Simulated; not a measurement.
# Rf³⁺ in [Rn] 5f14 7s1: an all-electron calculation

Wanted: eigenvalues, radial structure and energy terms of the rutherfordium ion Rf3+.

Program: a radial shooting solver on a logarithmic mesh, Libxc functionals. Level of theory: scalar-relativistic Kohn-Sham, LDA (Slater exchange, Perdew-Wang correlation), spin-polarised, spherical densities, point nucleus; open shells are filled with parallel spins first. These are calculated values, not measurements, unless marked.

### 1 The system

```
element       : rutherfordium (Z = 104)
charge        : +3
electrons     : 101
configuration : [Rn] 5f14 7s1
```

The outer shells:

Rf³⁺
```
[Rn] core
5f [↑↓][↑↓][↑↓][↑↓][↑↓][↑↓][↑↓]
7s [↑ ]
```

In the logs a row gives level, spin channel, occupation and eigenvalue; Etot, Ekin, Encl (electron-nucleus), Eh (Hartree) and Exc are energies, all in hartree; err is the last residual, it the number of iterations.

### 2 The calculation

The run's settings:

```text
Z 104
configuration [Rn] 5f14 7s1
relativity scalar-relativistic
functional lda,pw
spin polarised
nucleus point
c 137.035999084
```

Launch:

```bash
python run_ks.py task.json out
```

The same process makes all the runs of this session.

Log:

```text
1s      1   1.0000       -5814.84555960
2s      1   1.0000       -1143.53180700
2p      1   3.0000        -897.87235422
3s      1   1.0000        -300.33574554
3p      1   3.0000        -234.07873864
3d      1   5.0000        -188.05688750
4s      1   1.0000         -82.58751629
4p      1   3.0000         -61.11031866
4d      1   5.0000         -43.58218926
4f      1   7.0000         -26.30663504
5s      1   1.0000         -20.39674389
5p      1   3.0000         -13.40843962
5d      1   5.0000          -7.27620463
5f      1   7.0000          -1.69685052
6s      1   1.0000          -3.91809971
6p      1   3.0000          -2.27261187
7s      1   1.0000          -1.06148010
1s      2   1.0000       -5814.84484654
2s      2   1.0000       -1143.53143131
2p      2   3.0000        -897.87203127
3s      2   1.0000        -300.33549947
3p      2   3.0000        -234.07850678
3d      2   5.0000        -188.05664327
4s      2   1.0000         -82.58711619
4p      2   3.0000         -61.10986313
4d      2   5.0000         -43.58170531
4f      2   7.0000         -26.30619931
5s      2   1.0000         -20.39614208
5p      2   3.0000         -13.40772047
5d      2   5.0000          -7.27517808
5f      2   7.0000          -1.69432284
6s      2   1.0000          -3.91514398
6p      2   3.0000          -2.26472638
7s      2   0.0000          -1.02521896
Etot -38504.6542571366
Ekin 48564.513106569735
Encl -100422.21853905334
Eh 13927.437842387837
Exc -574.3866670408324
err 9.771739285593312e-09
it 16
```

Residual by iteration: 3.0e+01, 1.5e+01, 1.8e+00, 1.5e+00, 2.9e-01, 5.6e-02, 9.6e-03, 4.6e-03, 4.8e-04, 1.6e-04, 3.4e-05, 8.7e-06, 6.2e-08, 5.2e-08, 9.8e-09, 9.8e-09.

### 3 Orbitals and density

Sizes of the orbitals, from the radial functions (bohr):

```csv
level,occupation,energy (eV),<r>,outermost maximum (interpolated),90 % within,nodes
1s up,1,-158230,0.01119,0.00631,0.0211,0
1s down,1,-158230,0.01119,0.00631,0.0211,0
2s up,1,-31117,0.04699,0.0393,0.0740,1
2s down,1,-31117,0.04699,0.0393,0.0740,1
2p up,3,-24432,0.04578,0.0352,0.0752,0
2p down,3,-24432,0.04578,0.0352,0.0752,0
3s up,1,-8172.6,0.1219,0.113,0.180,2
3s down,1,-8172.5,0.1219,0.113,0.180,2
3p up,3,-6369.6,0.1295,0.119,0.194,1
3p down,3,-6369.6,0.1295,0.119,0.194,1
3d up,5,-5117.3,0.1187,0.0980,0.184,0
3d down,5,-5117.3,0.1187,0.0980,0.184,0
4s up,1,-2247.3,0.2611,0.250,0.373,3
4s down,1,-2247.3,0.2611,0.250,0.373,3
4p up,3,-1662.9,0.2878,0.274,0.415,2
4p down,3,-1662.9,0.2878,0.274,0.415,2
4d up,5,-1185.9,0.2971,0.277,0.438,1
4d down,5,-1185.9,0.2971,0.277,0.438,1
4f up,7,-715.84,0.2851,0.235,0.436,0
4f down,7,-715.83,0.2851,0.235,0.436,0
5s up,1,-555.02,0.5238,0.504,0.737,4
5s down,1,-555.01,0.5238,0.504,0.737,4
5p up,3,-364.86,0.5996,0.569,0.851,3
5p down,3,-364.84,0.5996,0.569,0.851,3
5d up,5,-198.00,0.6882,0.632,0.998,2
5d down,5,-197.97,0.6882,0.632,0.997,2
6s up,1,-106.62,1.135,1.04,1.61,5
6s down,1,-106.54,1.134,1.04,1.61,5
6p up,3,-61.841,1.437,1.28,2.07,4
6p down,3,-61.626,1.431,1.28,2.06,4
5f up,7,-46.174,0.9352,0.742,1.47,1
5f down,7,-46.105,0.9331,0.742,1.46,1
7s up,1,-28.884,2.676,2.46,3.77,6
7s down,0,-27.898,2.677,2.44,3.79,6
```

Radial density 4πr²ρ:

```csv
r (bohr),4πr²ρ (e/bohr)
0.000562,23.19
0.000895,39.46
0.00143,64.85
0.00228,98.65
0.00363,134.8
0.00577,156.9
0.00918,149.1
0.0146,135.1
0.0232,173.8
0.0369,211.8
0.0587,169.3
0.0934,206.6
0.150,149.4
0.238,158.8
0.379,75.56
0.602,58.48
0.958,29.41
1.52,9.691
2.42,1.455
3.85,0.1597
```

Electron localisation function: r (bohr), ELF and a bar.

```
 0.000483  1.00 ##############################
 0.000768  1.00 ##############################
  0.00122  1.00 ##############################
  0.00194  1.00 ##############################
  0.00309  1.00 ##############################
  0.00492  0.98 #############################
  0.00788  0.87 ##########################
   0.0125  0.43 #############
   0.0199  0.43 #############
   0.0317  0.75 ######################
   0.0504  0.49 ###############
   0.0802  0.51 ###############
    0.128  0.59 ##################
    0.203  0.49 ###############
    0.323  0.58 ##################
    0.513  0.50 ###############
    0.823  0.52 ################
     1.31  0.51 ###############
     2.08  0.26 ########
     3.31  0.51 ###############
```

Radial Coulomb (F) and exchange (G) integrals, eV:

```csv
integral,shells,value
F0,"7s, 7s",9.146
F0,"7s, 5f",11.508
G3,"7s, 5f",0.659
F0,"7s, 6p",10.938
G1,"7s, 6p",1.393
F0,"7s, 6s",11.283
G0,"7s, 6s",0.526
F0,"5f, 5f",26.444
F2,"5f, 5f",13.186
F4,"5f, 5f",8.654
```

X-ray form factor f at sin θ/λ (1/Å): 0.05: 100.08, 0.15: 93.73, 0.25: 84.53, 0.4: 70.91, 0.6: 57.10, 1: 40.90, 1.5: 29.59.

### 4 Results

```
                        quantity                   value
                    total energy     -38504.6543 hartree
exchange-correlation share of it                  1.49 %
                            −T/E                  1.2613
          highest occupied level       7s up, -28.884 eV
    most extended occupied level  7s up, <r> = 2.68 bohr
 radius at density 0.001 e/bohr³               3.78 bohr
    maxima of the radial density                       5
         ionisation energy, NIST       31.87 (theory) eV
```

**Reading.** The radial density shows 5 maxima for 7 occupied principal shells; where shells overlap, one shows as a shoulder or not at all. −T/E is 1.261: with relativity the kinetic term as defined here no longer equals −E. Minus the highest eigenvalue, 28.884 eV, is 91 % of the tabulated ionisation energy (31.87 eV). 

Timing: the run behind this took 0.44 s on one thread (processor not recorded).
